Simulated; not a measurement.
# CsH6: what a guessed cell relaxes into, part 2 of 4

The task: take a trial cell of CsH6 to zero force and stress.

DFT PBE, scalar-relativistic, plane waves, PAW. The steps go on from the part before.

## (3) Coarse relaxation

The input, input.yaml:

```yaml
crystal:
  lattice:
    - [-3.21823507, 3.21823507, 3.17918928]
    - [3.21823507, -3.21823507, 3.17918928]
    - [3.21823507, 3.21823507, -3.17918928]
  atoms:
    - { symbol: Cs, position: [0.0, 0.0, 0.0] }
    - { symbol: H, position: [0.71287733, 0.71287733, 0.0] }
    - { symbol: H, position: [0.28712267, 0.28712267, 0.0] }
    - { symbol: H, position: [0.7098819, 0.0, 0.7098819] }
    - { symbol: H, position: [0.2901181, 0.0, 0.2901181] }
    - { symbol: H, position: [0.0, 0.7098819, 0.7098819] }
    - { symbol: H, position: [0.0, 0.2901181, 0.2901181] }
basis:
  ecutwfc: 420
kpoints:
  mp_grid: { grid: [4, 4, 4] }
hamiltonian:
  xc: pbe
scf:
  occupations: { method: gaussian, width: 0.1 }
  lower_state_search: "off"
output:
  forces: true
  stress: true
  eigenvalues: true
relax:
  adjacent_minimum: "off"
  f_tol: 0.04
  max_steps: 70
  cell: { stress_tol: 0.4 }
```

Started as:

```sh
dft run input.yaml --threads 1 --pin off --max-ram 2560MiB --backend cpu --events-out ev --progress --plain --runs-dir out
```

Log:

```text
Warning: RAYON_NUM_THREADS=1 ignored (pool sized by the plan → 1); use --threads N
Engine: dft, x86_64-unknown-linux-gnu
Pseudopotentials: kind: paw
Pseudopotential: Cs, paw, valence charge 9, recommended cutoff 420 eV (normal), Cs.paw
Pseudopotential: H, paw, valence charge 1, recommended cutoff 420 eV (normal), H.paw
Functional definition: PBE
  parameter kappa = 0.804
  parameter beta = 0.06672455060314922
  exchange = pbe_x(kappa = kappa, mu = beta*pi^2/3)
  correlation = pbe_c(beta = beta)
Crystal: 7 atoms, lattice volume = 131.708 Å³
Basis set: ecut = 420 eV, 2587 PW (Γ), exchange–correlation on 80×80×80 points (8 copies of the dense FFT grid, shifted against one another)
Bands: 15, of which v1, the nominal top of the filled ones, is band 8 counted from 1 (7 counted from 0)
Symmetry: 16 space group operations
Space group: I4/mmm (ITA 139), of the structure as read, at distance tolerance 5.1e-5 Å
k-points: 13 of 64
Non-local potential: Cs, projectors of the file, l = 0: 3, l = 1: 2, l = 2: 2, l = 3: 2
Non-local potential: H, projectors of the file, l = 0: 2, l = 1: 1
PAW form: soft (Blöchl's): semilocal exchange-correlation on the pseudo side does not see the compensation charge
PAW one-centre angular grid: Cs, 194 points (default); XC on 64 Gauss nodes
PAW one-centre angular grid: H, 110 points (default); XC on 64 Gauss nodes
Initial density: superposition of atomic densities (neutral atoms: chi_scale 0, normalization atom), corrected by the library's trained network
Initial wavefunctions: pseudopotential atomic-orbital guess
Functional: x = pbe(κ = 0.804, μ = 0.2195149727645171), c = pbe(β = 0.06672455060314922)
SCF iter   1: F=—  HF=-5752.415395 eV  |F-HF|=—  |Δ(HF+E_count)|=         —  Δρ=9.72e-3  dr2=1.43e-1  ethr=1.77e-3  ⟨swp⟩=6.6  Hψ=1427  notcnv=0
preconditioner: auto → LDOS  [metal: Δε(μ)=0.051 eV  Ē_g=10.257 eV  σ=0.100 eV  W_gap=0.27  n_scr=12 (ndim 8)  ℏωp=11.7 eV  f_vac=0.051  D(μ)=2.51/eV (n_scr^D=12)  β→1.0]
SCF iter   2: F=—  HF=-5752.435106 eV  |F-HF|=—  |Δ(HF+E_count)|=   1.97e-2  Δρ=3.01e-3  dr2=2.27e-2  ethr=9.50e-4  ⟨swp⟩=3.3  Hψ=477  notcnv=0  defer=20
preconditioner: auto → Kerker (q_TF=auto, 1.899 Å⁻¹)  [metal: Δε(μ)=0.069 eV  Ē_g=10.104 eV  σ=0.100 eV  W_gap=0.34  n_scr=12 (ndim 8)  ℏωp=11.7 eV  f_vac=0.002  D(μ)=2.46/eV (n_scr^D=12)  β→0.5]
SCF iter   3: F=—  HF=-5752.431902 eV  |F-HF|=—  |Δ(HF+E_count)|=   3.20e-3  Δρ=1.21e-3  dr2=2.07e-3  ethr=1.51e-4  ⟨swp⟩=2.2  Hψ=270  notcnv=0  defer=20
SCF iter   4: F=—  HF=-5752.432008 eV  |F-HF|=—  |Δ(HF+E_count)|=   1.06e-4  Δρ=3.85e-4  dr2=5.24e-4  ethr=1.38e-5  ⟨swp⟩=2.5  Hψ=262  notcnv=0  defer=20
SCF iter   5: F=—  HF=-5752.432010 eV  |F-HF|=—  |Δ(HF+E_count)|=   1.57e-6  Δρ=1.25e-4  dr2=5.41e-5  ethr=3.49e-6  ⟨swp⟩=1.4  Hψ=184  notcnv=0  defer=20
SCF iter   6: F=—  HF=-5752.432039 eV  |F-HF|=—  |Δ(HF+E_count)|=   2.91e-5  Δρ=3.56e-5  dr2=2.87e-6  ethr=3.61e-7  ⟨swp⟩=2.0  Hψ=236  notcnv=0  defer=20
SCF iter   7: F=—  HF=-5752.432047 eV  |F-HF|=—  |Δ(HF+E_count)|=   8.45e-6  Δρ=8.76e-6  dr2=1.96e-7  ethr=1.92e-8  ⟨swp⟩=2.3  Hψ=255  notcnv=0  defer=20
SCF iter   8: F=-5752.432048 eV  HF=-5752.432048 eV  |F-HF|=2.17e-8  |Δ(HF+E_count)|=   7.76e-7  Δρ=2.11e-6  dr2=1.19e-8  ethr=6.67e-10  ⟨swp⟩=10.7  Hψ=1115  notcnv=0
SCF 1 converged in 8 iterations: F = -5752.432048 eV  dr2 = 1.19e-8
relax step   1: F+E_penalty+E_count = -5752.43204800 eV  Δ(F+E_penalty+E_count) = +0.000e0 eV  max|allowed force component| = 1.696e0 eV/Å  Δτ_max = 0.0000 Å  P = +5.243 GPa  Ω = 131.708 Å³  (8 SCF iters, dr2 threshold 1.00e-7 eV, accepted)
Crystal: 7 atoms, lattice volume = 134.930 Å³
Basis set: ecut = 420 eV, 2635 PW (Γ), exchange–correlation on 80×80×80 points (8 copies of the dense FFT grid, shifted against one another)
Initial density: handed on by an earlier stage of this run
Initial wavefunctions: those handed on with the density
iter 1 solved again at ethr=1.07e-3 eV; its pass at ethr=3.10e-3 eV (dr2=1.61e-1 eV) is discarded
SCF iter   1: F=—  HF=-5753.765260 eV  |F-HF|=—  |Δ(HF+E_count)|=         —  Δρ=1.36e-2  dr2=1.68e-1  ethr=1.07e-3  ⟨swp⟩=1.2  Hψ=1456  notcnv=0
preconditioner: auto → Kerker (q_TF=auto, 1.892 Å⁻¹)  [metal: Δε(μ)=0.108 eV  Ē_g=9.549 eV  σ=0.100 eV  W_gap=0.47  n_scr=12 (ndim 8)  ℏωp=11.5 eV  f_vac=0.007  D(μ)=2.70/eV (n_scr^D=12)]
SCF iter   2: F=—  HF=-5753.747785 eV  |F-HF|=—  |Δ(HF+E_count)|=   1.75e-2  Δρ=7.60e-3  dr2=5.35e-2  ethr=1.07e-3  ⟨swp⟩=1.2  Hψ=198  notcnv=0
SCF iter   3: F=—  HF=-5753.741750 eV  |F-HF|=—  |Δ(HF+E_count)|=   6.03e-3  Δρ=4.03e-4  dr2=1.36e-4  ethr=3.57e-4  ⟨swp⟩=3.0  Hψ=328  notcnv=0
SCF iter   4: F=—  HF=-5753.741985 eV  |F-HF|=—  |Δ(HF+E_count)|=   2.35e-4  Δρ=7.49e-5  dr2=1.56e-5  ethr=9.04e-7  ⟨swp⟩=2.1  Hψ=294  notcnv=0
SCF iter   5: F=—  HF=-5753.742001 eV  |F-HF|=—  |Δ(HF+E_count)|=   1.58e-5  Δρ=2.82e-5  dr2=2.28e-6  ethr=1.04e-7  ⟨swp⟩=2.5  Hψ=262  notcnv=0
SCF iter   6: F=-5753.742004 eV  HF=-5753.742004 eV  |F-HF|=2.61e-7  |Δ(HF+E_count)|=   3.38e-6  Δρ=8.42e-6  dr2=2.65e-7  ethr=4.67e-9  ⟨swp⟩=6.3  Hψ=1056  notcnv=0
SCF 2 converged in 6 iterations: F = -5753.742004 eV  dr2 = 2.65e-7
relax step   2: F+E_penalty+E_count = -5753.74200440 eV  Δ(F+E_penalty+E_count) = -1.310e0 eV  max|allowed force component| = 9.227e-1 eV/Å  Δτ_max = 0.1934 Å  P = -0.397 GPa  Ω = 134.930 Å³  energy of the carried Pulay correction = -1.754e-3 eV  (6 SCF iters, dr2 threshold 7.00e-7 eV, accepted)
Crystal: 7 atoms, lattice volume = 124.829 Å³
Basis set: ecut = 420 eV, 2491 PW (Γ), exchange–correlation on 80×80×80 points (8 copies of the dense FFT grid, shifted against one another)
iter 1 solved again at ethr=2.26e-3 eV; its pass at ethr=3.10e-3 eV (dr2=3.39e-1 eV) is discarded
SCF iter   1: F=—  HF=-5755.058237 eV  |F-HF|=—  |Δ(HF+E_count)|=         —  Δρ=1.41e-2  dr2=3.34e-1  ethr=2.26e-3  ⟨swp⟩=1.1  Hψ=1451  notcnv=0
preconditioner: auto → Kerker (q_TF=auto, 1.917 Å⁻¹)  [metal: Δε(μ)=0.029 eV  Ē_g=9.549 eV  σ=0.100 eV  W_gap=0.16  n_scr=12 (ndim 8)  ℏωp=12.0 eV  f_vac=0.000  D(μ)=5.18/eV (n_scr^D=42)]
SCF iter   2: F=—  HF=-5755.011541 eV  |F-HF|=—  |Δ(HF+E_count)|=   4.67e-2  Δρ=6.16e-3  dr2=5.73e-2  ethr=2.23e-3  ⟨swp⟩=1.0  Hψ=195  notcnv=0
SCF iter   3: F=—  HF=-5755.004437 eV  |F-HF|=—  |Δ(HF+E_count)|=   7.10e-3  Δρ=2.11e-3  dr2=9.92e-3  ethr=3.82e-4  ⟨swp⟩=1.0  Hψ=203  notcnv=0
SCF iter   4: F=—  HF=-5755.004590 eV  |F-HF|=—  |Δ(HF+E_count)|=   1.53e-4  Δρ=1.36e-3  dr2=5.42e-3  ethr=6.62e-5  ⟨swp⟩=2.3  Hψ=237  notcnv=0
SCF iter   5: F=—  HF=-5755.004067 eV  |F-HF|=—  |Δ(HF+E_count)|=   5.23e-4  Δρ=1.58e-4  dr2=7.40e-5  ethr=3.62e-5  ⟨swp⟩=1.0  Hψ=241  notcnv=0
SCF iter   6: F=—  HF=-5755.004124 eV  |F-HF|=—  |Δ(HF+E_count)|=   5.67e-5  Δρ=7.17e-5  dr2=1.52e-5  ethr=4.93e-7  ⟨swp⟩=2.2  Hψ=238  notcnv=0
SCF iter   7: F=—  HF=-5755.004131 eV  |F-HF|=—  |Δ(HF+E_count)|=   7.38e-6  Δρ=1.61e-5  dr2=9.19e-7  ethr=1.02e-7  ⟨swp⟩=2.0  Hψ=229  notcnv=0
SCF iter   8: F=-5755.004131 eV  HF=-5755.004131 eV  |F-HF|=4.75e-8  |Δ(HF+E_count)|=   4.18e-7  Δρ=5.67e-6  dr2=9.66e-8  ethr=4.67e-9  ⟨swp⟩=7.5  Hψ=992  notcnv=0
SCF 3 converged in 8 iterations: F = -5755.004131 eV  dr2 = 9.66e-8
relax step   3: F+E_penalty+E_count = -5755.00413128 eV  Δ(F+E_penalty+E_count) = -1.262e0 eV  max|allowed force component| = 2.083e0 eV/Å  Δτ_max = 0.1948 Å  P = -1.637 GPa  Ω = 124.829 Å³  energy of the carried Pulay correction = +3.892e-3 eV  (8 SCF iters, dr2 threshold 7.00e-7 eV, accepted)
[... from here on, the SCF cycles and remarks between the steps are left out ...]
relax step   4: F+E_penalty+E_count = -5757.51861778 eV  Δ(F+E_penalty+E_count) = -2.514e0 eV  max|allowed force component| = 3.467e0 eV/Å  Δτ_max = 0.1949 Å  P = -2.162 GPa  Ω = 118.740 Å³  energy of the carried Pulay correction = +7.516e-3 eV  (7 SCF iters, dr2 threshold 7.00e-7 eV, accepted)
relax step   5: F+E_penalty+E_count = -5760.89767257 eV  Δ(F+E_penalty+E_count) = -3.379e0 eV  max|allowed force component| = 4.258e0 eV/Å  Δτ_max = 0.1950 Å  P = -1.284 GPa  Ω = 115.122 Å³  energy of the carried Pulay correction = +9.754e-3 eV  (9 SCF iters, dr2 threshold 7.00e-7 eV, accepted)
relax step   6: F+E_penalty+E_count = -5763.34414823 eV  Δ(F+E_penalty+E_count) = -2.446e0 eV  max|allowed force component| = 1.415e0 eV/Å  Δτ_max = 0.1950 Å  P = +4.169 GPa  Ω = 112.582 Å³  energy of the carried Pulay correction = +1.137e-2 eV  (7 SCF iters, dr2 threshold 7.00e-7 eV, accepted)
relax step   7: F+E_penalty+E_count = -5763.95364748 eV  Δ(F+E_penalty+E_count) = -6.095e-1 eV  max|allowed force component| = 2.042e0 eV/Å  Δτ_max = 0.1955 Å  P = +1.652 GPa  Ω = 113.454 Å³  energy of the carried Pulay correction = +1.081e-2 eV  (7 SCF iters, dr2 threshold 7.00e-7 eV, accepted)
relax step   8: F+E_penalty+E_count = -5764.60507333 eV  Δ(F+E_penalty+E_count) = -6.514e-1 eV  max|allowed force component| = 7.618e-1 eV/Å  Δτ_max = 0.1952 Å  P = +4.114 GPa  Ω = 114.481 Å³  energy of the carried Pulay correction = +1.016e-2 eV  (6 SCF iters, dr2 threshold 7.00e-7 eV, accepted)
relax step   9: F+E_penalty+E_count = -5764.67001174 eV  Δ(F+E_penalty+E_count) = -6.494e-2 eV  max|allowed force component| = 2.040e-1 eV/Å  Δτ_max = 0.0081 Å  P = +3.409 GPa  Ω = 116.532 Å³  energy of the carried Pulay correction = +8.874e-3 eV  (4 SCF iters, dr2 threshold 7.00e-7 eV, accepted)
relax step  10: F+E_penalty+E_count = -5764.88657085 eV  Δ(F+E_penalty+E_count) = -2.166e-1 eV  max|allowed force component| = 9.002e-1 eV/Å  Δτ_max = 0.0214 Å  P = +1.917 GPa  Ω = 131.815 Å³  energy of the carried Pulay correction = -5.891e-5 eV  (6 SCF iters, dr2 threshold 7.00e-7 eV, accepted)
relax step  11: F+E_penalty+E_count = -5764.18075652 eV  Δ(F+E_penalty+E_count) = +7.058e-1 eV  max|allowed force component| = 9.255e0 eV/Å  Δτ_max = 0.1123 Å  P = +1.812 GPa  Ω = 147.531 Å³  energy of the carried Pulay correction = -8.226e-3 eV  (7 SCF iters, dr2 threshold 7.00e-7 eV, rejected (line search))
relax step  12: F+E_penalty+E_count = -5765.00046817 eV  Δ(F+E_penalty+E_count) = -1.139e-1 eV  max|allowed force component| = 3.643e-1 eV/Å  Δτ_max = 0.0206 Å  P = +1.564 GPa  Ω = 140.790 Å³  energy of the carried Pulay correction = -4.838e-3 eV  (7 SCF iters, accepted)
relax step  13: F+E_penalty+E_count = -5765.08033825 eV  Δ(F+E_penalty+E_count) = -7.987e-2 eV  max|allowed force component| = 2.317e-1 eV/Å  Δτ_max = 0.0108 Å  P = +1.129 GPa  Ω = 150.909 Å³  energy of the carried Pulay correction = -9.863e-3 eV  (5 SCF iters, dr2 threshold 7.00e-7 eV, accepted)
relax step  14: F+E_penalty+E_count = -5765.15930003 eV  Δ(F+E_penalty+E_count) = -7.896e-2 eV  max|allowed force component| = 1.284e-1 eV/Å  Δτ_max = 0.0144 Å  P = +0.624 GPa  Ω = 167.429 Å³  energy of the carried Pulay correction = -1.734e-2 eV  (5 SCF iters, dr2 threshold 7.00e-7 eV, accepted)
relax step  15: F+E_penalty+E_count = -5765.20177728 eV  Δ(F+E_penalty+E_count) = -4.248e-2 eV  max|allowed force component| = 1.878e-2 eV/Å  Δτ_max = 0.0178 Å  P = +0.127 GPa  Ω = 191.620 Å³  energy of the carried Pulay correction = -2.694e-2 eV  (5 SCF iters, dr2 threshold 7.00e-7 eV, accepted)
relax step  16: F+E_penalty+E_count = -5765.20254838 eV  Δ(F+E_penalty+E_count) = -7.711e-4 eV  max|allowed force component| = 2.092e-2 eV/Å  Δτ_max = 0.0054 Å  P = +0.032 GPa  Ω = 199.625 Å³  energy of the carried Pulay correction = -2.982e-2 eV  (6 SCF iters, accepted)
Basis set: ecut = 420 eV, 3925 PW (Γ), exchange–correlation on 90×90×90 points (8 copies of the dense FFT grid, shifted against one another)
Initial wavefunctions: pseudopotential atomic-orbital guess (no wavefunctions were taken with the density)
iter 1 solved again at ethr=4.53e-6 eV; its pass at ethr=3.10e-3 eV (dr2=6.79e-4 eV) is discarded
SCF iter   1: F=—  HF=-5765.270121 eV  |F-HF|=—  |Δ(HF+E_count)|=         —  Δρ=1.70e-3  dr2=5.99e-4  ethr=4.53e-6  ⟨swp⟩=2.8  Hψ=1782  notcnv=0
preconditioner: auto → Resta (q_TF=auto, 1.772 Å⁻¹)  ε∞=2.8  [insulator: Δε(μ)=0.220 eV  Ē_g=1.984 eV  σ=0.100 eV  W_gap=0.88  n_scr=18 (ndim 8)  ℏωp=2.6 eV  f_vac=0.001  D(μ)=2.32/eV (n_scr^D=12)  ε∞_Penn≈2.8]
SCF iter   2: F=—  HF=-5765.293475 eV  |F-HF|=—  |Δ(HF+E_count)|=   2.34e-2  Δρ=8.74e-4  dr2=1.50e-4  ethr=4.00e-6  ⟨swp⟩=2.0  Hψ=267  notcnv=0
SCF iter   3: F=—  HF=-5765.300904 eV  |F-HF|=—  |Δ(HF+E_count)|=   7.43e-3  Δρ=3.00e-5  dr2=2.82e-7  ethr=9.97e-7  ⟨swp⟩=2.0  Hψ=249  notcnv=0
SCF iter   4: F=—  HF=-5765.300923 eV  |F-HF|=—  |Δ(HF+E_count)|=   1.94e-5  Δρ=2.64e-6  dr2=1.03e-8  ethr=1.88e-9  ⟨swp⟩=2.2  Hψ=293  notcnv=0
SCF iter   5: F=-5765.300923 eV  HF=-5765.300923 eV  |F-HF|=4.24e-9  |Δ(HF+E_count)|=   7.86e-8  Δρ=6.04e-7  dr2=1.40e-9  ethr=2.99e-11  ⟨swp⟩=6.5  Hψ=986  notcnv=0
SCF 17 converged in 5 iterations: F = -5765.300923 eV  dr2 = 1.40e-9
relax step  17: F+E_penalty+E_count = -5765.30092309 eV  Δ(F+E_penalty+E_count) = -9.837e-2 eV  max|allowed force component| = 2.039e-2 eV/Å  Δτ_max = 0.0000 Å  P = +0.340 GPa  Ω = 199.625 Å³  stress off target by 3.55e-1 GPa  SCF on the basis re-selected at this cell (its energy is not comparable with the rows above)  (5 SCF iters)
basis re-selected at this cell: Δ(F+E_penalty+E_count) = -9.837e-2 eV, ΔP = +0.308 GPa vs the last step (what re-selecting the basis moved, of the pressure what is left beyond the Pulay correction that the steps carried, after the strain that the cell walked since its last selection, with what the two solves' SCF thresholds leave and, on support functions, any second-order correction that the steps lacked; it is no measure of the basis error at this ecutwfc). The dense FFT grid was sized anew with the basis: this SCF ran on 45×45×45 points, the steps before it on 40×40×40, so part of this shift can come from that change (see relax.cell in the input reference). This SCF's stress stands 3.55e-1 GPa from its target on what of the cell is left free (relax.cell.stress_tol is 4.00e-1 GPa) and its largest allowed force component is 2.04e-2 eV/Å (relax.f_tol is 4.00e-2 eV/Å): within both
SCF converged after 5 iterations
Free energy (F): -5765.300923 eV
Harris-Foulkes:  -5765.300923 eV  (|F-HF|=4.24e-9)
Internal energy: -5765.289240 eV  (E = F + TS)
E sigma→0 (E₀):  -5765.295081 eV
Entropy (-TS):   -0.011683 eV (-1.669 meV/atom)
Fermi energy:    1.391469 eV
--- Per-component energies (eV) ---
  E_band       = -147.526359
  E_kinetic    = 221.425955
  E_local      = -555.484349  (includes V_loc(G=0)·N_el)
  E_nonlocal   = 40.323216
  E_hartree    = 181.808403
  E_xc         = -225.674906
  E_vxc        = -192.375237  (∫ρ·V_xc dr)
  E_paw        = -5070.156904  (= ΣΔE_a)
  E_vpaw       = -25.026137  (= ΣTr[D̂ρ^β])
  E_aug_tail   = -0.007237  (compensation charges beyond the density's cutoff)
  E_ewald      = -357.523418
  E_smearing   = -0.011683  (= −TS)
  E_closure    = 0.000000  (closes the sum)
  Σ components = -5765.300923   (vs F -5765.300923, Δ=0.00e0)
--- Forces (eV/Å), atoms counted from 1 ---
  atom   1  Cs    -0.00000000     0.00000000     0.00000000
  atom   2  H     -0.00000000     0.00000000     0.02038945
  atom   3  H      0.00000000     0.00000000    -0.02038945
  atom   4  H     -0.00000000     0.01205579     0.00000000
  atom   5  H      0.00000000    -0.01205579    -0.00000000
  atom   6  H      0.01205579     0.00000000    -0.00000000
  atom   7  H     -0.01205579     0.00000000     0.00000000
  max |Σ_I F_I| component: 3.50e-18 eV/Å
--- Stress (GPa, compression-positive) ---
        0.332487       0.000000       0.000000
        0.000000       0.332487      -0.000000
        0.000000      -0.000000       0.355286
  P = ⅓ Tr σ = 0.3401 GPa (3.401 kbar)
--- Band table (eV; the first three rows and the last of 13) ---
  k-point 0: bands = ["-23.0488", "-9.8627", "-9.8611", "-9.8611", "-7.5480", "-7.1448", "-7.1304", "1.7996", "3.0374", "3.0482", "3.0482", "3.8284", "3.8284", "3.8393", "4.2602"]
  k-point 1: bands = ["-23.0486", "-9.8889", "-9.8736", "-9.8661", "-7.4546", "-7.1817", "-7.1010", "1.4967", "2.5573", "2.7165", "2.9564", "3.1417", "3.5423", "4.0840", "4.6361"]
  k-point 2: bands = ["-23.0484", "-9.9154", "-9.8859", "-9.8695", "-7.2932", "-7.2874", "-7.0717", "1.1859", "2.2793", "2.5299", "3.0254", "3.1301", "3.2399", "4.4243", "4.5096"]
  k-point 12: bands = ["-23.0481", "-9.8771", "-9.8756", "-9.8756", "-7.3739", "-7.3681", "-7.0564", "2.1146", "2.1146", "2.1365", "4.1116", "4.1194", "4.1351", "4.2319", "4.2319"]
--- Relaxed structure (16 steps of the walk, 15 accepted, 1 SCFs on fresh bases) ---
  F+E_penalty+E_count = -5765.30092309 eV   max|allowed force component| = 2.039e-2 eV/Å   (the final SCF, on the basis selected at the relaxed cell)
  cell:  # Å, volume = 199.6254 Å³
    - [-3.687161449265261, 3.687161449265261, 3.6708907557707358]
    - [3.687161449265261, -3.687161449265261, 3.6708907557707358]
    - [3.687161449265261, 3.687161449265261, -3.6708907557707358]
  atoms:
    - { symbol: Cs, position: [4.325276379268352e-18, 4.267523224036917e-18, 9.625525871904686e-20] }
    - { symbol: H, position: [0.5520183732007259, 0.5520183732007259, 9.625525871905166e-20] }
    - { symbol: H, position: [0.4479816267992743, 0.4479816267992743, 9.625525871905204e-20] }
    - { symbol: H, position: [0.5518152755601146, 4.26752322403692e-18, 0.5518152755601146] }
    - { symbol: H, position: [0.4481847244398852, 4.26752322403692e-18, 0.4481847244398852] }
    - { symbol: H, position: [4.3252763792683524e-18, 0.5518152755601146, 0.5518152755601146] }
    - { symbol: H, position: [4.325276379268352e-18, 0.4481847244398852, 0.4481847244398852] }
```

Wall time 71 s (1 thread of Intel Xeon at 2.50GHz (Skylake/Cascade Lake), shared host); peak memory 0.44 GiB.

The steps of the relaxation:

```
step  energy from step 1 (eV/cell)  largest force component (eV/Å)  pressure (GPa)  volume (Å³)
   1                        0.0000                          1.6957            5.24       131.71
   2                       -1.3100                          0.9227           -0.40       134.93
   3                       -2.5721                          2.0829           -1.64       124.83
   4                       -5.0866                          3.4668           -2.16       118.74
   5                       -8.4656                          4.2579           -1.28       115.12
   6                      -10.9121                          1.4149            4.17       112.58
   7                      -11.5216                          2.0425            1.65       113.45
   8                      -12.1730                          0.7618            4.11       114.48
   9                      -12.2380                          0.2040            3.41       116.53
  10                      -12.4545                          0.9002            1.92       131.81
  11                      -11.7487                          9.2546            1.81       147.53
  12                      -12.5684                          0.3643            1.56       140.79
  13                      -12.6483                          0.2317            1.13       150.91
  14                      -12.7273                          0.1284            0.62       167.43
  15                      -12.7697                          0.0188            0.13       191.62
  16                      -12.7705                          0.0209            0.03       199.63
  17                      -12.8689                          0.0204            0.34       199.63
```

Step 1 is the start. Step 17 repeats the geometry before it on a plane-wave basis chosen anew for that cell, so its energy need not be comparable with the rows above. Step 11 was tried and not accepted.

Lengths and angles in the start's conventional setting:

|  | before | after | change |
| --- | --- | --- | --- |
| a (Å) | 6.436 | 7.374 | +14.6 % |
| b (Å) | 6.436 | 7.374 | +14.6 % |
| c (Å) | 6.358 | 7.342 | +15.5 % |
| volume (Å³/atom) | 18.82 | 28.52 | +51.6 % |
| shortest distance (Å) | 1.826 | 0.764 | -58.2 % |
| space group (0.01 Å) | I4/mmm | I4/mmm | same |

Forces and stress were held to the start's 16 operations: a distortion of lower symmetry was not tested.

(Continued in part 3 of 4.)
